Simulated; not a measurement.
# ScCuO2: stress in a strained cell, part 2 of 2

Aim: deform ScCuO2 (equal xx and yy strain of +2 %) and compute stress, forces and field gradients with LAPW, PAW and all-electron datasets made for the crystal.

DFT PBEsol; a database cell (COD). «Crystal datasets» are all-electron PAW datasets made for this crystal. Earlier steps stand in the parts before.

### Step 5. All-electron PAW on datasets made for the crystal

File input.yaml:

```yaml
crystal:
  lattice:
    - [1.6399039652, 0.9467989958, 5.69633]
    - [-1.6399039652, 0.9467989958, 5.69633]
    - [0.0, -1.8935979915, 5.69633]
  atoms:
    - { symbol: Sc, position: [0.5, 0.5, 0.5] }
    - { symbol: Cu, position: [0.0, 0.0, 0.0] }
    - { symbol: O, position: [0.1052, 0.1052, 0.1052] }
    - { symbol: O, position: [0.8948, 0.8948, 0.8948] }
kpoints:
  mp_grid: { grid: [12, 12, 12] }
scf:
  occupations: { method: fermi_dirac, width: 0.05 }
hamiltonian:
  xc: pbesol
  pseudopotentials: { kind: all_electron, datasets: crystal }
output:
  forces: true
  stress: true
  eigenvalues: true
  efg: { contact_densities: true }
```

The run is started by

```
$ dft run input.yaml --threads 1 --pin off --max-ram 4096MiB --backend cpu --events-out ev --progress --plain --runs-dir out
```

What it wrote:

```text
basis.fft_grid_basis auto: the FFT boxes are laid along the combinations [[1, 0, -1], [0, 1, -1], [0, 0, 1]] of the cell's own vectors, 3.280, 3.280 and 6.003 Å long. The dense box has 25×25×48 points. Along the cell's own vectors, as sized, it would have 48×48×48, 3.69 times as many. Of the 12 symmetry operations that the crystal satisfies within crystal.symmetry.tolerance (time reversal apart; of a slab, those that keep its plane) the dense box along the cell's own vectors carries 12, and the one as laid loses 8 of those. basis.fft_grid_basis: typed keeps the cell's own vectors: state it where this run's energies or levels are differenced outside the engine with another run's, or held beside a run that keeps those vectors.
hamiltonian.pseudopotentials.datasets: crystal makes datasets for this crystal and solves the spheres of its atoms anew in each pass: cutoff 540.0 eV, the density's 2160.0 eV; for an error of 0.50 meV an atom under PBE, 2.0 meV for the cell; an energy difference from a run of another recipe may be off by several times the error for the cell, under r2SCAN by more, where some 0.1 meV an atom stays at smaller errors; O in spheres of 0.815 Å, 6 of its electrons in bands; Sc in spheres of 1.080 Å, 11 of its electrons in bands; Cu in spheres of 0.974 Å, 19 of its electrons in bands
Engine: dft
Pseudopotentials: kind: all_electron
Pseudopotential: Sc, paw, valence charge 11, recommended cutoff 540 eV (normal), Koelling and Harmon's equation, gaussian nucleus
Pseudopotential: Cu, paw, valence charge 19, recommended cutoff 540 eV (normal), Koelling and Harmon's equation, gaussian nucleus
Pseudopotential: O, paw, valence charge 6, recommended cutoff 540 eV (normal), Koelling and Harmon's equation, gaussian nucleus
Functional definition: PBEsol
  exchange = pbesol_x
  correlation = pbesol_c
Crystal: 4 atoms, lattice volume = 53.067 Å³
Basis set: ecut = 540 eV, 1503 PW (Γ), FFT grids on a1−a3, a2−a3, a3, exchange–correlation on 50×50×96 points (8 copies of the dense FFT grid, shifted against one another)
Bands: 26, of which v1, the nominal top of the filled ones, is band 21 counted from 1 (20 counted from 0)
Symmetry: 12 space group operations
Space group: R-3m (ITA 166), of the structure as read, at distance tolerance 3.8e-5 Å
k-points: 189 of 1728
Non-local potential: Sc, projectors of the file, l = 0: 2, l = 1: 2, l = 2: 2
Non-local potential: Cu, projectors of the file, l = 0: 2, l = 1: 2, l = 2: 2
Non-local potential: O, projectors of the file, l = 0: 1, l = 1: 1
PAW form: soft (Blöchl's): semilocal exchange-correlation on the pseudo side does not see the compensation charge
PAW one-centre angular grid: Sc, 590 points (default); XC on its mesh's 1877 points in the sphere
PAW one-centre angular grid: Cu, 590 points (default); XC on its mesh's 1811 points in the sphere
PAW one-centre angular grid: O, 110 points (default); XC on its mesh's 1877 points in the sphere
Initial density: superposition of atomic densities (neutral atoms: chi_scale 0, normalization atom)
Initial wavefunctions: pseudopotential atomic-orbital guess
Functional: x = pbesol(κ = 0.804, μ = 0.12345679012345678), c = pbesol(β = 0.046)
iter 1 solved again at ethr=9.07e-2 eV; its pass at ethr=1.00e-1 eV (dr2=3.81e1 eV) is discarded
SCF iter   1: F=—  HF=-69862.498051 eV  |F-HF|=—  |Δ(HF+E_count)|=         —  Δρ=2.68e-1  dr2=3.93e1  ethr=9.07e-2  ⟨swp⟩=2.0  Hψ=23587  notcnv=0
preconditioner: auto → Kerker (q_TF=auto, 2.624 Å⁻¹)  [metal: Δε(μ)=0.006 eV  Ē_g=9.678 eV  σ=0.050 eV  W_gap=0.03  n_scr=16 (ndim 8)  ℏωp=26.0 eV  f_vac=0.000  D(μ)=3.00/eV (n_scr^D=28)]
SCF iter   2: F=—  HF=-69862.484564 eV  |F-HF|=—  |Δ(HF+E_count)|=   1.35e-2  Δρ=2.08e-1  dr2=1.33e1  ethr=9.07e-2  ⟨swp⟩=3.3  Hψ=12063  notcnv=0
preconditioner: auto → none  [insulator: Δε(μ)=3.633 eV  Ē_g=14.587 eV  σ=0.050 eV  W_gap=1.00  n_scr=16 (ndim 8)  ℏωp=28.8 eV  f_vac=0.000  D(μ)=0.00/eV (n_scr^D=0)  ε∞_Penn≈4.9]
SCF iter   3: F=—  HF=-69857.313898 eV  |F-HF|=—  |Δ(HF+E_count)|=    5.17e0  Δρ=6.76e-2  dr2=1.49e0  ethr=3.16e-2  ⟨swp⟩=3.3  Hψ=11895  notcnv=0  defer=11
SCF iter   4: F=—  HF=-69857.071708 eV  |F-HF|=—  |Δ(HF+E_count)|=   2.42e-1  Δρ=2.92e-2  dr2=3.24e-1  ethr=3.55e-3  ⟨swp⟩=3.7  Hψ=11517  notcnv=0  defer=33
SCF iter   5: F=—  HF=-69857.141894 eV  |F-HF|=—  |Δ(HF+E_count)|=   7.02e-2  Δρ=3.10e-2  dr2=5.90e-1  ethr=7.72e-4  ⟨swp⟩=4.5  Hψ=14226  notcnv=0  defer=7
SCF iter   6: F=—  HF=-69857.045512 eV  |F-HF|=—  |Δ(HF+E_count)|=   9.64e-2  Δρ=8.36e-3  dr2=3.37e-2  ethr=7.72e-4  ⟨swp⟩=4.1  Hψ=12006  notcnv=0  defer=4
SCF iter   7: F=—  HF=-69857.040589 eV  |F-HF|=—  |Δ(HF+E_count)|=   4.92e-3  Δρ=2.46e-3  dr2=3.99e-3  ethr=8.03e-5  ⟨swp⟩=3.3  Hψ=11796  notcnv=0  defer=9
iter 8 solved again at ethr=2.30e-7 eV; its pass at ethr=9.49e-6 eV (dr2=9.67e-5 eV) is discarded
SCF iter   8: F=—  HF=-69857.041792 eV  |F-HF|=—  |Δ(HF+E_count)|=   1.20e-3  Δρ=4.60e-4  dr2=9.70e-5  ethr=2.30e-7  ⟨swp⟩=2.5  Hψ=22022  notcnv=0
SCF iter   9: F=—  HF=-69857.041777 eV  |F-HF|=—  |Δ(HF+E_count)|=   1.50e-5  Δρ=1.58e-4  dr2=1.32e-5  ethr=2.30e-7  ⟨swp⟩=2.2  Hψ=8930  notcnv=0
SCF iter  10: F=-69857.041776 eV  HF=-69857.041776 eV  |F-HF|=1.03e-8  |Δ(HF+E_count)|=   1.07e-6  Δρ=1.21e-5  dr2=3.86e-8  ethr=3.14e-8  ⟨swp⟩=3.7  Hψ=10147  notcnv=0
SCF 1 converged in 10 iterations: F = -69857.041777 eV  dr2 = 3.86e-8
  Residual-converged pass: ⟨swp⟩=4.9  Hψ=15801  notcnv=0  max |occ|·‖R‖ = 6.6e-6 eV (tolerance 6.7e-6 eV)  dr2=3.81e-8  dr2_onsite=2.31e-8  max |Δocc| = 2.5e-13
SCF converged after 10 iterations
Free energy (F): -69857.041777 eV
Harris-Foulkes:  -69857.041778 eV  (|F-HF|=1.03e-8)
Internal energy: -69857.041777 eV  (E = F + TS)
E sigma→0 (E₀):  -69857.041777 eV
Past the cutoff: the bands carry plane waves up to 1.75 times it, of which those up to 1.5 times it add -0.000193 eV an atom, each by itself; the spheres take 0.000220 eV an atom off the energy for waves past 1.75 times it
By the cutoff:   a pressure is off by up to 0.007 GPa (1.2 times the spheres' own share and the shells' term, over an atom's volume, and 0.004 GPa: a bound that held against runs at twice the plane waves)
Past the cutoffs: a stress includes 0.0014 GPa for waves and charges beyond them, in addition to the slope of what the spheres take
In the spheres:  the bands' charges fall short by 5.5e-7 e at most (sound up to 1e-3)
Fermi energy:    10.083961 eV
--- Per-component energies (eV) ---
  The terms above E_closure are by the made datasets' own strengths, without shells solved beside the bands.
--- Forces (eV/Å), atoms counted from 1 ---
  atom   1  Sc     0.00000000     0.00000000    -0.00000000
  atom   2  Cu    -0.00000000     0.00000000     0.00000000
  atom   3  O     -0.00000000     0.00000000     1.02750969
  atom   4  O      0.00000000    -0.00000000    -1.02750969
  max |Σ_I F_I| component: 2.89e-18 eV/Å
--- Stress (GPa, compression-positive) ---
       -8.498608       0.000000       0.000000
        0.000000      -8.498608       0.000000
        0.000000       0.000000      -4.324045
  P = ⅓ Tr σ = -7.1071 GPa (-71.071 kbar)
--- PAW observables at the nuclei: V_zz in 10²¹ V/m², potentials from the cell's mean, atoms counted from 1 ---
  atom   1  Sc V_zz =    +3.336666   η = 0.0000   by run symmetry: allowed
            electrostatic potential = -2366.737965 V   contact ρ = 48472.845624 e/Å³
  atom   2  Cu V_zz =    -6.235459   η = 0.0000   by run symmetry: allowed
            electrostatic potential = -3753.880922 V   contact ρ = 147324.060998 e/Å³
  atom   3  O  V_zz =    +3.852767   η = 0.0000   by run symmetry: allowed
            electrostatic potential = -621.908799 V   contact ρ = 2143.148779 e/Å³
  atom   4  O  V_zz =    +3.852767   η = 0.0000   by run symmetry: allowed
            electrostatic potential = -621.908799 V   contact ρ = 2143.148779 e/Å³
--- Band table (eV; the first three rows and the last of 189) ---
  k-point 0: bands = ["-101.8902", "-59.6408", "-59.3355", "-59.3355", "-39.8527", "-18.6845", "-18.3854", "-18.3854", "-9.5288", "-8.3639", "2.4039", "4.6210", "4.6210", "5.8416", "6.2277", "6.7875", "6.7875", "7.7361", "7.7361", "8.1377", "8.1377", "11.5296", "12.0944"]
  k-point 1: bands = ["-101.8902", "-59.6408", "-59.3357", "-59.3355", "-39.8495", "-18.6759", "-18.4206", "-18.3913", "-9.4708", "-8.3892", "2.4773", "4.5024", "4.6564", "5.9351", "6.0862", "6.6984", "6.8134", "7.7268", "7.7647", "8.1575", "8.1649", "11.6368", "12.0716"]
  k-point 2: bands = ["-101.8902", "-59.6408", "-59.3362", "-59.3357", "-39.8407", "-18.6529", "-18.5145", "-18.4073", "-9.3137", "-8.4578", "2.6812", "4.2905", "4.7543", "5.6295", "6.0830", "6.4738", "6.9695", "7.7151", "7.8380", "8.2243", "8.2374", "11.8688", "12.0434"]
  k-point 188: bands = ["-101.8902", "-59.6408", "-59.3355", "-59.3355", "-39.8526", "-18.6866", "-18.3854", "-18.3854", "-9.3157", "-8.6311", "3.7343", "4.0429", "4.9109", "4.9109", "5.9862", "5.9862", "6.3021", "7.7415", "7.7415", "8.8164", "8.8164", "12.0599", "12.0599"]
```


Read from it: pressure -7.11 GPa; gap on the k mesh 2.07 eV; largest force 1.028 eV/Å; Vzz Sc1 3.34 (η = 0.00), Cu2 -6.24 (η = 0.00), O3 3.85 (η = 0.00) (10²¹ V/m²).

### Step 6. Stress and forces compared

Stress (GPa, compression positive):

```csv
method,xx,yy,zz,yz,xz,xy
LAPW,-8.50,-8.50,-4.32,0.00,0.00,0.00
PAW,-8.52,-8.52,-4.41,0.00,0.00,0.00
crystal datasets,-8.50,-8.50,-4.32,0.00,0.00,0.00
```

Forces (eV/Å):

| atom | LAPW x | LAPW y | LAPW z | PAW x | PAW y | PAW z | crystal datasets x | crystal datasets y | crystal datasets z |
| --- | --- | --- | --- | --- | --- | --- | --- | --- | --- |
| Sc1 | 0.000 | 0.000 | 0.000 | 0.000 | 0.000 | 0.000 | 0.000 | 0.000 | 0.000 |
| Cu2 | 0.000 | 0.000 | 0.000 | 0.000 | 0.000 | 0.000 | 0.000 | 0.000 | 0.000 |
| O3 | 0.000 | 0.000 | 1.027 | 0.000 | 0.000 | 1.023 | 0.000 | 0.000 | 1.028 |
| O4 | 0.000 | 0.000 | -1.027 | 0.000 | 0.000 | -1.023 | 0.000 | 0.000 | -1.028 |

| method | pressure (GPa) | gap on the k mesh (eV) | largest force (eV/Å) | Vzz Sc1 (10²¹ V/m²) | Vzz Cu2 (10²¹ V/m²) | Vzz O3 (10²¹ V/m²) | SCF cycles, by the record's count |
| --- | --- | --- | --- | --- | --- | --- | --- |
| LAPW | -7.11 | 2.07 | 1.027 | – | – | – | 11 |
| PAW | -7.15 | 2.07 | 1.023 | 3.18 | -6.25 | 3.91 | 7 |
| crystal datasets | -7.11 | 2.07 | 1.028 | 3.34 | -6.24 | 3.85 | 10 |

### Step 7. Outcome

The summary covers parts 1 to 2.

```
                                 quantity                                              value
                                 pressure  LAPW -7.11, PAW -7.15, crystal datasets -7.11 GPa
largest shear or deviatoric stress (LAPW)                                           2.78 GPa
```

The largest part of the stress beyond the pressure is 2.78 GPa in size, in the zz component; the atoms are carried along and not relaxed. No run of the undeformed cell stands beside it, so pressure and stress hold what the given cell had before the change, as far as its symmetry allows. PAW: stress within 0.09 GPa of LAPW, forces within 5 meV/Å. Crystal datasets: stress within 0.01 GPa of LAPW, forces within 1 meV/Å.

Time and hardware: 3 timed runs behind this (inputs of 4 atoms) needed 11 s to 2.6 min of wall time each, on one thread of Intel Xeon Platinum 8488C (Sapphire Rapids). The hosts were shared, so the times are rough. The program was a development build.
